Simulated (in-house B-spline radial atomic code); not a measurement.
# Ra¹⁵⁺: ionisation energy by several methods

How far do functionals differ on the ionisation energy of Ra¹⁵⁺? Each run solves Ra¹⁵⁺ and then the next ion ([Xe] 4f14 5d4).

Program: in-house B-spline radial atomic code version 1. Level of theory: scalar-relativistic (X2C), several functionals, spin-polarised; spherical all-electron atom at the radial basis limit. These are calculated values, not measurements, unless marked.

## (1) What is computed

```
element       : radium (Z = 88)
charge        : +15
electrons     : 73
configuration : [Xe] 4f14 5d5
nucleus       : Fermi, rms radius 5.721 fm
```

Outer shells as boxes (Hund's rule):

[Xe] 4f14 5d5
```
[Xe] core
4f [↑↓][↑↓][↑↓][↑↓][↑↓][↑↓][↑↓]
5d [↑ ][↑ ][↑ ][↑ ][↑ ]
```

Where spins are not typed, each open shell is filled with up spins first.

## (2) TPSS

Input settings:

```ini
Z = 88
electrons = 73.0
configuration = [Xe] 4f14 5d5
hamiltonian = x2c
method = tpss,tpss
spin_polarised = True
nucleus = fermi
rms_radius = 5.7211
mass_number = 226
atomic_mass = 226.025408186
speed_of_light = 137.035999084
```

Results of the run (chosen fields of its result record, rounded):

```text
status: converged
scf [iteration, energy, orbital gradient]:
  - [1, -24909.8422711, 0.132]
  - [2, -24909.847201, 0.00251]
  - [3, -24909.8472477, 0.000772]
  - [4, -24909.8472485, 0.000317]
  - [5, -24909.8472486, 3.3e-05]
  - [6, -24909.8472486, 1.16e-05]
  - [7, -24909.8472486, 2.7e-06]
  - [8, -24909.8472486, 6.67e-07]
energy [hartree]: {"total": -24909.8472486, "kinetic": 29860.3605266, "nuclear": -63006.7043378, "coulomb": 8673.37832773, "xc": -436.881765159}
orbitals [hartree, bohr; first row names the columns]:
  - ["name", "occ", "eps", "<r>", "<r^2>", "<1/r>", "r_max"]
  - ["1s up", 1.0, -3823.3195, 0.013649, 0.00026714, 129.48, 0.0077297]
  - ["1s down", 1.0, -3823.3204, 0.013649, 0.00026714, 129.48, 0.0077297]
  - ["2s up", 1.0, -710.83732, 0.060214, 0.0043667, 30.79, 0.051425]
  - ["2s down", 1.0, -710.80146, 0.060213, 0.0043665, 30.792, 0.051423]
  - ["2p up", 3.0, -604.6912, 0.055608, 0.0038045, 23.348, 0.042815]
  - ["2p down", 3.0, -604.6605, 0.055606, 0.0038043, 23.349, 0.042813]
  - ["3s up", 1.0, -184.06301, 0.15711, 0.0284, 10.937, 0.14596]
  - ["3s down", 1.0, -184.05139, 0.1571, 0.028397, 10.937, 0.14597]
  - ["3p up", 3.0, -154.04215, 0.15991, 0.029784, 8.9929, 0.14695]
  - ["3p down", 3.0, -154.02713, 0.1599, 0.02978, 8.993, 0.14695]
  - ["3d up", 5.0, -124.38838, 0.14616, 0.024988, 8.1964, 0.12027]
  - ["3d down", 5.0, -124.35843, 0.14616, 0.024988, 8.196, 0.12029]
  - ["4s up", 1.0, -52.760367, 0.3433, 0.13314, 4.5888, 0.32625]
  - ["4s down", 1.0, -52.727869, 0.34343, 0.13323, 4.5854, 0.32635]
  - ["4p up", 3.0, -42.842976, 0.36645, 0.15265, 3.894, 0.3451]
  - ["4p down", 3.0, -42.815242, 0.36651, 0.15266, 3.8918, 0.34525]
  - ["4d up", 5.0, -31.729962, 0.38296, 0.16893, 3.4647, 0.34995]
  - ["4d down", 5.0, -31.694541, 0.38278, 0.1687, 3.4648, 0.35013]
  - ["5s up", 1.0, -18.515559, 0.71628, 0.57168, 2.0088, 0.68427]
  - ["5s down", 1.0, -18.305276, 0.71258, 0.56636, 2.0271, 0.68079]
  - ["5p up", 3.0, -15.393438, 0.78846, 0.69412, 1.7289, 0.74979]
  - ["5p down", 3.0, -15.146209, 0.78588, 0.69052, 1.7402, 0.74663]
  - ["4f up", 7.0, -19.985566, 0.38468, 0.17392, 3.1038, 0.30714]
  - ["4f down", 7.0, -19.939705, 0.38373, 0.17285, 3.1083, 0.3072]
  - ["5d up", 5.0, -11.701035, 0.89394, 0.8974, 1.4786, 0.83883]
sum_r [bohr^k]: {"-1": 750.9216, "1": 25.93133, "2": 15.5943}
radius_at_0.001 [bohr]: 2.005
radius_enclosing [bohr]: {"0.5": 0.2842, "0.9": 0.7828, "0.99": 1.27}
slater [hartree]:
  F0(5p up,5p up): 1.1373
  F2(5p up,5p up): 0.61783
  F0(5p up,5p down): 1.1392
  F2(5p up,5p down): 0.61778
  F0(5p up,5d up): 1.0622
  F2(5p up,5d up): 0.56306
  G1(5p up,5d up): 0.70212
  G3(5p up,5d up): 0.44667
  F0(5p down,5p down): 1.141
  F2(5p down,5p down): 0.61775
  F0(5p down,5d up): 1.0635
  F2(5p down,5d up): 0.5623
  F0(5d up,5d up): 1.0033
  F2(5d up,5d up): 0.53844
  F4(5d up,5d up): 0.37061
ionisation_energy [hartree]: 12.1522306
```

It took 0.52 s on 1 thread, shared host.

The run also solves the next ion with the same method; the record keeps the difference, ionisation_energy. radius_at_0.001 is where the density falls to 0.001 electrons per bohr³. Meta-GGA runs start from a PBE run whose iterations are not counted.

Radial density 4πr²n(r) and radial functions P(r) = rR(r):

```csv
r (bohr),4πr²n,5p down,5d up
0.00141,42.88,0.0109,0.0001
0.00211,63.97,0.0195,0.0002
0.00317,90.23,0.0352,0.0005
0.00476,116.4,0.0631,0.0015
0.00714,132.0,0.1107,0.0043
0.0107,127.5,0.1855,0.0118
0.0161,111.5,0.2884,0.0318
0.0241,120.1,0.3860,0.0793
0.0361,160.8,0.3886,0.1783
0.0542,161.1,0.1570,0.3400
0.0813,132.7,-0.3051,0.4871
0.122,161.8,-0.5461,0.3824
0.183,113.6,0.0267,-0.1641
0.275,107.1,0.7798,-0.6956
0.412,85.03,0.1552,-0.2747
0.618,34.50,-1.1708,0.8602
0.927,18.46,-1.1512,1.2160
1.39,2.264,-0.3368,0.5449
2.09,0.02841,-0.0241,0.0705
3.13,1.493e-05,-0.0002,0.0017
```

Clear maxima of the radial density (full grid of the record): 0.0087, 0.044, 0.12, 0.34 bohr.

## (3) PW91

Settings: those of step 2 with these lines changed.

```diff
@@ -4,3 +4,3 @@
 hamiltonian = x2c
-method = tpss,tpss
+method = pw91,pw91
 spin_polarised = True
```

Main fields:

```text
status: converged
scf [iteration, energy, orbital gradient]:
  - [1, -24875.8309417, 1.72]
  - [2, -24898.5102825, 1.19]
  - [3, -24912.5078291, 0.206]
  - [4, -24912.9521388, 0.0642]
  - [5, -24912.9729767, 0.0169]
  - [6, -24912.9760717, 0.00889]
  - [7, -24912.976811, 4.15e-05]
  - [8, -24912.976811, 1.91e-06]
  - [9, -24912.976811, 6.2e-08]
energy [hartree]: {"total": -24912.976811, "kinetic": 29866.6033499, "nuclear": -63014.2147198, "coulomb": 8674.67971474, "xc": -440.045155844}
orbitals [hartree, bohr; first row names the columns]:
  - ["name", "occ", "eps", "<r>"]
  - ["1s up", 1.0, -3821.644, 0.013651]
  - ["1s down", 1.0, -3821.6438, 0.013651]
  - ["2s up", 1.0, -710.59937, 0.060227]
  - ["2s down", 1.0, -710.56017, 0.060226]
  - ["2p up", 3.0, -604.61903, 0.055611]
  - ["2p down", 3.0, -604.58623, 0.05561]
  - ["3s up", 1.0, -183.93799, 0.15717]
  - ["3s down", 1.0, -183.92147, 0.15717]
  - ["3p up", 3.0, -153.9884, 0.15995]
  - ["3p down", 3.0, -153.97031, 0.15994]
  - ["3d up", 5.0, -124.40587, 0.14613]
  - ["3d down", 5.0, -124.37655, 0.14613]
  - ["4s up", 1.0, -52.673488, 0.34336]
  - ["4s down", 1.0, -52.637346, 0.34339]
  - ["4p up", 3.0, -42.782994, 0.36659]
  - ["4p down", 3.0, -42.748524, 0.36653]
  - ["4d up", 5.0, -31.714993, 0.38299]
  - ["4d down", 5.0, -31.674266, 0.38272]
  - ["5s up", 1.0, -18.497071, 0.71488]
  - ["5s down", 1.0, -18.298547, 0.71188]
  - ["5p up", 3.0, -15.370829, 0.78782]
  - ["5p down", 3.0, -15.143797, 0.7856]
  - ["4f up", 7.0, -19.998885, 0.38457]
  - ["4f down", 7.0, -19.952675, 0.38363]
  - ["5d up", 5.0, -11.696086, 0.89469]
sum_r [bohr^k]: {"-1": 751.0233, "1": 25.92934, "2": 15.59625}
ionisation_energy [hartree]: 12.1487278
```

It took 0.31 s on 1 thread, shared host.

## (4) LDA (VWN5)

Settings: those of step 3 with these lines changed.

```diff
@@ -4,3 +4,3 @@
 hamiltonian = x2c
-method = pw91,pw91
+method = lda,vwn
 spin_polarised = True
```

Main fields:

```text
status: converged
scf [iteration, energy, orbital gradient]:
  - [1, -24859.0680939, 1.73]
  - [2, -24881.5237219, 1.2]
  - [3, -24895.6918135, 0.203]
  - [4, -24896.1293761, 0.0615]
  - [5, -24896.1505654, 0.0173]
  - [6, -24896.1535052, 0.0089]
  - [7, -24896.1542349, 2.92e-05]
  - [8, -24896.1542349, 2.11e-06]
  - [9, -24896.1542349, 1.16e-07]
energy [hartree]: {"total": -24896.1542349, "kinetic": 29831.4165585, "nuclear": -62977.3708822, "coulomb": 8672.8502549, "xc": -423.050166133}
orbitals [hartree, bohr; first row names the columns]:
  - ["name", "occ", "eps", "<r>"]
  - ["1s up", 1.0, -3817.9024, 0.013663]
  - ["1s down", 1.0, -3817.9013, 0.013663]
  - ["2s up", 1.0, -709.97359, 0.060272]
  - ["2s down", 1.0, -709.93529, 0.060271]
  - ["2p up", 3.0, -604.41763, 0.055627]
  - ["2p down", 3.0, -604.38464, 0.055626]
  - ["3s up", 1.0, -183.77502, 0.15731]
  - ["3s down", 1.0, -183.75411, 0.1573]
  - ["3p up", 3.0, -153.94295, 0.16002]
  - ["3p down", 3.0, -153.921, 0.16002]
  - ["3d up", 5.0, -124.40165, 0.14617]
  - ["3d down", 5.0, -124.37126, 0.14617]
  - ["4s up", 1.0, -52.605805, 0.34364]
  - ["4s down", 1.0, -52.567773, 0.34362]
  - ["4p up", 3.0, -42.751158, 0.36687]
  - ["4p down", 3.0, -42.712583, 0.36675]
  - ["4d up", 5.0, -31.709438, 0.3832]
  - ["4d down", 5.0, -31.664411, 0.38288]
  - ["5s up", 1.0, -18.49443, 0.7144]
  - ["5s down", 1.0, -18.312356, 0.71207]
  - ["5p up", 3.0, -15.365571, 0.78756]
  - ["5p down", 3.0, -15.161977, 0.78568]
  - ["4f up", 7.0, -20.01242, 0.3846]
  - ["4f down", 7.0, -19.96272, 0.38369]
  - ["5d up", 5.0, -11.692567, 0.89478]
sum_r [bohr^k]: {"-1": 750.5132, "1": 25.93464, "2": 15.60287}
ionisation_energy [hartree]: 12.1462441
```

It took 0.28 s on 1 thread, shared host.

## (5) Results

| method | rung | total energy (hartree) | ΔSCF (eV) | −ε highest (eV) | ΔSCF less tabulated (eV) |
| --- | --- | --- | --- | --- | --- |
| LDA (VWN5) | LDA | -24896.1542 | 330.52 | 318.17 (5d up) | +6.52 |
| PW91 | GGA | -24912.9768 | 330.58 | 318.27 (5d up) | +6.58 |
| TPSS | meta-GGA | -24909.8472 | 330.68 | 318.40 (5d up) | +6.68 |

Against the tabulated ionisation energy, 324 ± 3 eV (tabulated theoretical; NIST Atomic Spectra Database), the best here is LDA (VWN5) (+6.52 eV) and the worst TPSS (+6.68 eV, or 2.1 %). Mean absolute error by rung (exchange-only levels left out): LDA 6.52 eV, GGA 6.58 eV, meta-GGA 6.68 eV. All methods miss on the same side by much the same amount, which points to something that they share. Relativistic terms that these runs lack can be as large as the gaps between close methods, so the nearest may be so by luck. Spin-orbit coupling is left out. Open shells are averaged (over orientations, and over spins where the run is restricted), while tables refer to the lowest levels. For the semilocal functionals minus the highest level recovers only 96 % of their own ΔSCF value, a mark of self-interaction.

Members of this set that are not shown: 4 used exact exchange with fractional occupations of an open shell, which is unsound here.

What each method cost (CPU seconds, one thread, shared host; runs marked * also made radial tables):

| method | CPU time | miss (eV) |
| --- | --- | --- |
| LDA (VWN5) | 0.28 s | +6.52 |
| PW91 | 0.31 s | +6.58 |
| TPSS* | 0.52 s | +6.68 |
